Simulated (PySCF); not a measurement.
# From one method to the next for SrO⁺, part 2 of 3

PySCF 2.14.0; each run moves one setting of the base script, with the edits that it forces. The steps go on from the part before.

### Step 4. MP2

Edit 2 changes step after the SCF: tda → mp2.

The input, input.py:

```python
from pyscf import gto, scf, mp

mol = gto.M(
    atom='Sr 0 0 0; O 0 0 2.241',
    basis='crenbl',
    ecp={'Sr': 'crenbl', 'O': 'crenbl'},
    charge=1,
    spin=1,
    verbose=4,
)
mf = scf.UHF(mol)
mf.kernel()
mp.MP2(mf).kernel()
mf.dip_moment()
print('orbital energies (hartree):', [e[max(0, n-3):n+3].round(4) for e, n in zip(mf.mo_energy, mol.nelec)])
```

Started as:

```console
$ OMP_NUM_THREADS=1 python input.py
```

The log of the run:

```text
[... 36 set-up lines left out, the same as in an earlier log ...]
init E= -34.1482877679478
[... the frontier-level lines of each cycle are left out ...]

cycle= 1 E= -45.7284984389426  delta_E= -11.6  |g|= 0.53  |ddm|= 7.93
cycle= 2 E= -45.7629030775891  delta_E= -0.0344  |g|= 0.142  |ddm|= 0.422
cycle= 3 E= -45.7692105727032  delta_E= -0.00631  |g|= 0.0528  |ddm|= 0.155
cycle= 4 E= -45.7702830134555  delta_E= -0.00107  |g|= 0.00849  |ddm|= 0.0456
cycle= 5 E= -45.7704183110353  delta_E= -0.000135  |g|= 0.00358  |ddm|= 0.0287
cycle= 6 E= -45.7704507507056  delta_E= -3.24e-05  |g|= 0.00108  |ddm|= 0.0189
cycle= 7 E= -45.7704548134551  delta_E= -4.06e-06  |g|= 0.000393  |ddm|= 0.00788
cycle= 8 E= -45.7704554903411  delta_E= -6.77e-07  |g|= 0.000145  |ddm|= 0.00371
cycle= 9 E= -45.7704555830726  delta_E= -9.27e-08  |g|= 4.57e-05  |ddm|= 0.00152
cycle= 10 E= -45.7704555903461  delta_E= -7.27e-09  |g|= 1.13e-05  |ddm|= 0.000417
cycle= 11 E= -45.7704555906173  delta_E= -2.71e-10  |g|= 1.52e-06  |ddm|= 7.05e-05
Extra cycle  E= -45.77045559062  delta_E= -2.67e-12  |g|= 7.18e-07  |ddm|= 2.47e-06
converged SCF energy = -45.77045559062  <S^2> = 0.75806187  2S+1 = 2.0080457

******** <class 'pyscf.mp.ump2.UMP2'> ********
nocc = (np.int64(8), np.int64(7)), nmo = (36, 36)
E(UMP2) = -45.8949730397126  E_corr = -0.124517449092604
E(SCS-UMP2) = -45.893709711834  E_corr = -0.123254121214026
E_corr(same-spin) = -0.0301924819581905
E_corr(oppo-spin) = -0.0943249671344136

WARN: System has nonzero charge 1; the dipole moment is origin-dependent.
Location of origin: [0. 0. 0.]

Dipole moment(X, Y, Z, Debye): -0.00000,  0.00000, -9.51202
orbital energies (hartree): [array([-0.6383, -0.5627, -0.5572, -0.2032, -0.1179, -0.1145]), array([-1.1422, -0.5015, -0.5006, -0.2029, -0.1243, -0.114 ])]
```

Run time: 0.96 s. Hardware: 1 thread of Arm Neoverse V1, shared host.

Outcome: E(SCF) = -45.770456 Eh (no change), 11 cycles, E(MP2) − E(SCF) = -0.12452 Eh, ⟨S²⟩ = 0.758.

### Step 5. R2scan (UKS)

Edit 3 changes functional: none (Hartree–Fock) → r2scan; SCF type: UHF → UKS; step after the SCF: tda → analyze.

The input, input.py:

```python
from pyscf import gto, dft

mol = gto.M(
    atom='Sr 0 0 0; O 0 0 2.241',
    basis='crenbl',
    ecp={'Sr': 'crenbl', 'O': 'crenbl'},
    charge=1,
    spin=1,
    verbose=4,
)
mf = dft.UKS(mol, xc='r2scan')
mf.kernel()
mf.mulliken_pop()
mf.dip_moment()
print('orbital energies (hartree):', [e[max(0, n-3):n+3].round(4) for e, n in zip(mf.mo_energy, mol.nelec)])
```

Started as:

```console
$ OMP_NUM_THREADS=1 python input.py
```

The log of the run:

```text
[... 20 set-up lines left out, the same as in an earlier log ...]
******** <class 'pyscf.dft.uks.UKS'> ********
method = UKS
[... 13 set-up lines left out, the same as in an earlier log ...]
XC library pyscf.dft.libxc version 7.0.0
    S. Lehtola, C. Steigemann, M. J.T. Oliveira, and M. A.L. Marques.,  SoftwareX 7, 1–5 (2018)
XC functionals = r2scan
    J. W. Furness, A. D. Kaplan, J. Ning, J. P. Perdew, and J. Sun.,  J. Phys. Chem. Lett. 11, 8208-8215 (2020)
    J. W. Furness, A. D. Kaplan, J. Ning, J. P. Perdew, and J. Sun.,  J. Phys. Chem. Lett. 11, 9248-9248 (2020)
    J. W. Furness, A. D. Kaplan, J. Ning, J. P. Perdew, and J. Sun.,  J. Phys. Chem. Lett. 11, 8208-8215 (2020)
    J. W. Furness, A. D. Kaplan, J. Ning, J. P. Perdew, and J. Sun.,  J. Phys. Chem. Lett. 11, 9248-9248 (2020)
radial grids:
    Treutler-Ahlrichs [JCP 102, 346 (1995); DOI:10.1063/1.469408] (M4) radial grids
[... 1 set-up line left out, the same as in an earlier log ...]
becke partition: Becke, JCP 88, 2547 (1988); DOI:10.1063/1.454033
pruning grids: <function nwchem_prune>
grids dens level: 3
symmetrized grids: False
atomic radii adjust function: <function treutler_atomic_radii_adjust>
small_rho_cutoff = 0
[... 1 set-up line left out, the same as in an earlier log ...]
tot grids = 35992
init E= -35.1183257786301
[... the frontier-level lines of each cycle are left out ...]

cycle= 1 E= -46.2042204713954  delta_E= -11.1  |g|= 0.478  |ddm|=  7.6
cycle= 2 E= -42.6126348594753  delta_E= 3.59  |g|= 1.91  |ddm|= 3.19
cycle= 3 E= -46.3084881830497  delta_E= -3.7  |g|= 0.0806  |ddm|= 3.19
cycle= 4 E= -46.3072289716539  delta_E= 0.00126  |g|= 0.132  |ddm|= 0.938
cycle= 5 E= -46.3170491914986  delta_E= -0.00982  |g|= 0.0393  |ddm|= 0.319
cycle= 6 E= -46.3179416181082  delta_E= -0.000892  |g|= 0.00613  |ddm|= 0.084
cycle= 7 E= -46.3179762787552  delta_E= -3.47e-05  |g|= 0.0018  |ddm|= 0.0256
cycle= 8 E= -46.3179811529102  delta_E= -4.87e-06  |g|= 0.000161  |ddm|= 0.0155
cycle= 9 E= -46.317981217129  delta_E= -6.42e-08  |g|= 0.000137  |ddm|= 0.00178
cycle= 10 E= -46.3179812578394  delta_E= -4.07e-08  |g|= 5.23e-05  |ddm|= 0.000547
cycle= 11 E= -46.3179812913223  delta_E= -3.35e-08  |g|= 4.77e-05  |ddm|= 0.000359
cycle= 12 E= -46.3179815531963  delta_E= -2.62e-07  |g|= 4.2e-05  |ddm|= 0.00315
cycle= 13 E= -46.3179819381443  delta_E= -3.85e-07  |g|= 4.65e-05  |ddm|= 0.00832
cycle= 14 E= -46.3179819499887  delta_E= -1.18e-08  |g|= 2.84e-05  |ddm|= 0.000713
cycle= 15 E= -46.3179819623069  delta_E= -1.23e-08  |g|= 4.55e-06  |ddm|= 0.00192
cycle= 16 E= -46.31798196237  delta_E= -6.31e-11  |g|= 9.37e-07  |ddm|= 0.000147
Extra cycle  E= -46.3179819623695  delta_E= 4.9e-13  |g|= 1.64e-06  |ddm|= 4.28e-06
converged SCF energy = -46.3179819623695  <S^2> = 0.79328025  2S+1 = 2.0428218
 ** Mulliken pop       alpha | beta **
pop of  0 Sr 4s       -0.76328 | -0.78252
pop of  0 Sr 5s        1.05746 | 1.08331
pop of  0 Sr 6s        0.70541 | 0.70236
pop of  0 Sr 7s        0.05936 | 0.17015
pop of  0 Sr 8s       -0.01022 | -0.01822
pop of  0 Sr 4px      -0.03786 | -0.03781
pop of  0 Sr 4py      -0.03781 | -0.03765
pop of  0 Sr 4pz      -0.03870 | -0.03830
pop of  0 Sr 5px       0.58414 | 0.58359
pop of  0 Sr 5py       0.58342 | 0.58146
pop of  0 Sr 5pz       0.59454 | 0.58951
pop of  0 Sr 6px       0.44773 | 0.44763
pop of  0 Sr 6py       0.44815 | 0.44859
pop of  0 Sr 6pz       0.44254 | 0.44486
pop of  0 Sr 7px       0.02755 | 0.03512
pop of  0 Sr 7py       0.02268 | 0.02040
pop of  0 Sr 7pz       0.00583 | 0.01655
pop of  0 Sr 8px      -0.00092 | -0.00107
pop of  0 Sr 8py      -0.00110 | -0.00102
pop of  0 Sr 8pz       0.00231 | 0.00519
pop of  1 O 2s       -0.02998 | -0.02836
pop of  1 O 3s        0.52912 | 0.49075
pop of  1 O 4s        0.21928 | 0.22214
pop of  1 O 5s        0.28585 | 0.32044
pop of  1 O 2px       0.01652 | 0.01079
pop of  1 O 2py       0.01715 | 0.00463
pop of  1 O 2pz       0.01587 | 0.01308
pop of  1 O 3px       0.18033 | 0.11783
pop of  1 O 3py       0.18649 | 0.05051
pop of  1 O 3pz       0.17266 | 0.14288
pop of  1 O 4px       0.42059 | 0.27254
pop of  1 O 4py       0.43243 | 0.11686
pop of  1 O 4pz       0.40973 | 0.34307
pop of  1 O 5px       0.36192 | 0.27134
pop of  1 O 5py       0.34859 | 0.11627
pop of  1 O 5pz       0.34220 | 0.32312
In total             8.00000 | 7.00000
 ** Mulliken atomic charges   ( Nelec_alpha | Nelec_beta ) **
charge of  0Sr =      1.69664  (     4.09124      4.21212 )
charge of  1O =     -0.69664  (     3.90876      2.78788 )

WARN: System has nonzero charge 1; the dipole moment is origin-dependent.
Location of origin: [0. 0. 0.]

Dipole moment(X, Y, Z, Debye): -0.00000,  0.00000, -7.28101
orbital energies (hartree): [array([-0.4456, -0.3799, -0.3648, -0.2669, -0.1636, -0.1621]), array([-0.8776, -0.3416, -0.3366, -0.2804, -0.258 , -0.1685])]
```

It took 4.2 s on 1 thread of Arm Neoverse V1, shared host; peak memory 0.18 GiB.

This run: E(SCF) = -46.317982 Eh, ⟨S²⟩ = 0.793.

[end of part 2 of 3]
